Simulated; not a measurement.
# H3MoNO2S: a spread of methods and bases, part 2 of 2

Gaussian basis; the settings change from run to run. Earlier steps stand in the parts before.

### 9 revPBE0/def2-mTZVP

Set apart from the defaults: multiplicity 3, atoms shaken by 0.15 Å, D4 dispersion, high accuracy.

The input, in.yaml:

```yaml
crystal:
  periodic: [false, false, false]
  atoms:
    - {symbol: N, position_ang: [-0.566490, 0.694369, 1.178081]}
    - {symbol: Mo, position_ang: [0.550043, -0.288849, -0.290890]}
    - {symbol: O, position_ang: [1.191446, -1.511133, 0.599358]}
    - {symbol: O, position_ang: [-0.491012, -0.949620, -1.233065]}
    - {symbol: S, position_ang: [1.815319, 1.134760, -0.857440]}
    - {symbol: H, position_ang: [-1.186767, 0.181531, 2.043887]}
    - {symbol: H, position_ang: [-1.191534, 1.632738, 1.141891]}
    - {symbol: H, position_ang: [-0.513195, -0.823759, -2.516171]}
basis:
  gaussian: {orbitals: def2-mTZVP}
magnetization: {spin_polarized: true, initial_magnetization: 2}
hamiltonian: {xc: {name: revPBE0}, dispersion: d4}
accuracy: high
output: {forces: true}
```

Started as:

```sh
> dft run in.yaml --threads 4 --pin off --events-out ev --progress --plain --max-ram 10444MiB
```

The log of the run:

```text
Functional definition: revPBE0
  name "revPBE0"
  cite "Zhang & Yang, Phys. Rev. Lett. 80, 890 (1998) doi:10.1103/PhysRevLett.80.890"
  cite "Adamo & Barone, J. Chem. Phys. 110, 6158 (1999) doi:10.1063/1.478522"
  cite "Perdew, Burke & Ernzerhof, Phys. Rev. Lett. 77, 3865 (1996) doi:10.1103/PhysRevLett.77.3865"
  parameter a = 0.25
  parameter kappa = 1.245
  parameter beta = 0.06672455060314922
  exchange = (1 - a)*pbe_x(kappa = kappa, mu = beta*pi^2/3) + a*exact_x
  correlation = pbe_c(beta = beta)
2576 factors; integrals over basis functions are off by at most 3.8e-9 eV
mean field evaluation 1: about -18299.2318 eV, gradient 6.7e1 eV
mean field evaluation 2: about -18128.7100 eV, gradient 1.8e2 eV
mean field evaluation 4: about -18314.2456 eV, gradient 2.8e1 eV
mean field evaluation 8: about -18317.1466 eV, gradient 4.3e0 eV
mean field evaluation 16: about -18317.4860 eV, gradient 2.6e-1 eV
mean field evaluation 32: about -18317.4977 eV, gradient 8.1e-4 eV
mean field evaluation 64: about -18317.4577 eV, gradient 2.4e0 eV
mean field -18317.49768998 eV, -673.1556240609 hartree, gradient 4.6e-8 eV, S^2 2.031382; 7 other end points of the search recorded, 0 dependent functions left out
the calculation of the forces begins
reference -18317.49769567 eV, -673.1556242702 hartree; 29, 27 occupied and 102, 104 virtual orbitals, 2576 factors
Total energy: -18318.07303746 eV, -673.1767676910 hartree
Atom 0 at    -0.566490     0.694369     1.178081 Å, force    -5.047025     1.521423     3.351875 eV/Å
Atom 1 at     0.550043    -0.288849    -0.290890 Å, force     2.961516     2.973885    12.734431 eV/Å
Atom 2 at     1.191446    -1.511133     0.599358 Å, force     2.436266    -3.369596     2.080496 eV/Å
Atom 3 at    -0.491012    -0.949620    -1.233065 Å, force   -10.367881    -5.873880   -11.907364 eV/Å
Atom 4 at     1.815319     1.134760    -0.857440 Å, force     5.566752     6.179470    -3.130504 eV/Å
Atom 5 at    -1.186767     0.181531     2.043887 Å, force     2.760204     1.290390    -2.900128 eV/Å
Atom 6 at    -1.191534     1.632738     1.141891 Å, force     2.068515    -2.336105    -0.460102 eV/Å
Atom 7 at    -0.513195    -0.823759    -2.516171 Å, force    -0.378346    -0.385588     0.231296 eV/Å
Dipole moment:    -0.900132     0.431303     0.515475 e Å
```

Wall time 11 s (4 threads of INTEL XEON PLATINUM 8581C at 2.30GHz, shared host); peak memory 0.89 GiB.

Largest force 16.846 eV/Å, dipole 5.40 D, ⟨S²⟩ 2.031.

### 10 PBE0-DH/def2-SVP

This run has the search for lower states set to off.

The input, in.yaml:

```yaml
crystal:
  periodic: [false, false, false]
  atoms:
    - {symbol: N, position_ang: [-0.666684, 0.660843, 1.062517]}
    - {symbol: Mo, position_ang: [0.508187, -0.299879, -0.105023]}
    - {symbol: O, position_ang: [1.297541, -1.450376, 0.813538]}
    - {symbol: O, position_ang: [-0.470655, -1.174395, -1.442042]}
    - {symbol: S, position_ang: [1.849028, 1.088058, -0.972266]}
    - {symbol: H, position_ang: [-0.958293, 0.291369, 1.955659]}
    - {symbol: H, position_ang: [-0.911160, 1.633814, 0.957330]}
    - {symbol: H, position_ang: [-0.555765, -0.806635, -2.325514]}
basis:
  gaussian: {orbitals: def2-SVP}
hamiltonian: {xc: {name: PBE0-DH}}
scf: {lower_state_search: off}
output: {forces: true}
```

The command is unchanged.

The log of the run:

```text
Functional definition: PBE0-DH
  name "PBE0-DH"
  cite "Brémond & Adamo, J. Chem. Phys. 135, 024106 (2011) doi:10.1063/1.3604569"
  cite "Perdew, Burke & Ernzerhof, Phys. Rev. Lett. 77, 3865 (1996) doi:10.1103/PhysRevLett.77.3865"
  parameter a = 1/2
  parameter c = 1/8
  exchange = (1 - a)*pbe_x + a*exact_x
  correlation = (1 - c)*pbe_c + c*(mp2_os + mp2_ss)
these checks for a lower state are left out or cut short: starts, cluster_reference, orbital_swaps, neighbouring_geometries, increment
1042 factors; integrals over basis functions are off by at most 1.2e-3 eV
mean field evaluation 1: about -18290.2699 eV, gradient 7.8e1 eV
mean field evaluation 2: about -18290.5600 eV, gradient 7.9e1 eV
mean field evaluation 4: about -18299.8958 eV, gradient 3.3e1 eV
mean field evaluation 8: about -18302.0473 eV, gradient 1.2e0 eV
mean field evaluation 16: about -18302.0818 eV, gradient 1.6e-3 eV
mean field -18302.08177042 eV, -672.5890994665 hartree, gradient 3.9e-6 eV, S^2 0.000000; 0 other end points of the search recorded, 0 dependent functions left out
8 core orbitals not correlated: weight in the atoms' cores, before any rotation towards them, 1.000 or more for the frozen orbitals, at most 0.000 for the correlated occupied ones
reference -18302.08180624 eV, -672.5891007827 hartree; 20, 20 occupied and 78, 78 virtual orbitals, 1042 factors
second order -40.44068069 eV of doubles, -0.00000000 eV of singles
the calculation of the forces begins
Total energy: -18307.13689133 eV, -672.7748717331 hartree
Atom 0 at    -0.666684     0.660843     1.062517 Å, force     0.235436    -0.171382    -0.238646 eV/Å
Atom 1 at     0.508187    -0.299879    -0.105023 Å, force    -0.213394    -0.150781     0.073464 eV/Å
Atom 2 at     1.297541    -1.450376     0.813538 Å, force    -0.007598     0.067432    -0.029721 eV/Å
Atom 3 at    -0.470655    -1.174395    -1.442042 Å, force     0.106944     0.107223     0.066385 eV/Å
Atom 4 at     1.849028     1.088058    -0.972266 Å, force     0.063501     0.050549    -0.025464 eV/Å
Atom 5 at    -0.958293     0.291369     1.955659 Å, force    -0.078072    -0.058858     0.180602 eV/Å
Atom 6 at    -0.911160     1.633814     0.957330 Å, force    -0.068374     0.189335    -0.001175 eV/Å
Atom 7 at    -0.555765    -0.806635    -2.325514 Å, force    -0.038442    -0.033518    -0.025445 eV/Å
Dipole moment:    -0.630819     0.395161     0.023387 e Å
Checks for a lower state left out: starts, cluster_reference, orbital_swaps, neighbouring_geometries, increment
```

Run time: 2.5 s. Hardware: 4 threads of INTEL XEON PLATINUM 8581C at 2.30GHz, shared host; peak memory 0.47 GiB.

Largest force 0.377 eV/Å, dipole 3.58 D.

### 11 All runs side by side

```tsv
level	charge	multiplicity	geometry	functions	energy (eV)	time
RPA/def2-TZVPP	0	1	relaxed	233	-18305.753	3.3 s
PBE0-DH/def2-TZVPD	0	1	relaxed	230	-18319.481	9 s
r2SCAN/def2-TZVPP	0	3	relaxed	233	-18327.097	39 s
B97M-V/def2-SVP	0	3	relaxed	106	-18313.354	7.5 s
wPBEh/def2-SVP	0	1	relaxed	106	-18311.150	3 s
wB97X/ANO-RCC-VTZP	0	1	relaxed	234	-126672.891	89 s
SVWN5/def2-mTZVP	0	1	relaxed	131	-18250.082	0.55 s
revPBE0/def2-mTZVP	0	3	shaken	131	-18318.073	11 s
PBE0-DH/def2-SVP	0	1	relaxed	106	-18307.137	2.5 s
```

### 12 Outcome

The summary covers parts 1 to 2.

| quantity | value |
| --- | --- |
| runs | 9 |
| quickest | SVWN5/def2-mTZVP, 0.55 s |
| slowest | wB97X/ANO-RCC-VTZP, 89 s |
| spread of total energies, same state and geometry | 108422.8 eV |
| dipole, same state and geometry | 3.35 to 3.69 D |

**Reading.** Run time spans a factor of 161, from SVWN5/def2-mTZVP to wB97X/ANO-RCC-VTZP. The jobs differ in tasks and options as well as level. The totals spread over 108423 eV; they can't be compared across methods or bases. Some of these runs are scalar-relativistic and others not, which shifts the totals of all-electron atoms past neon by eV; core potentials, where a basis has them, take the core out of the total altogether. At the PBE0-D4/def2-TZVP geometry and in the same state, runs without warnings or point charges leave forces up to 1.56 eV/Å (SVWN5/def2-mTZVP). At that geometry and state the dipole changes by 10 % between the lowest and highest value.

Hardware used for the timed runs behind this: 4 threads of Intel Xeon Platinum 8581C. The machines were shared with other jobs. The program was a development build.
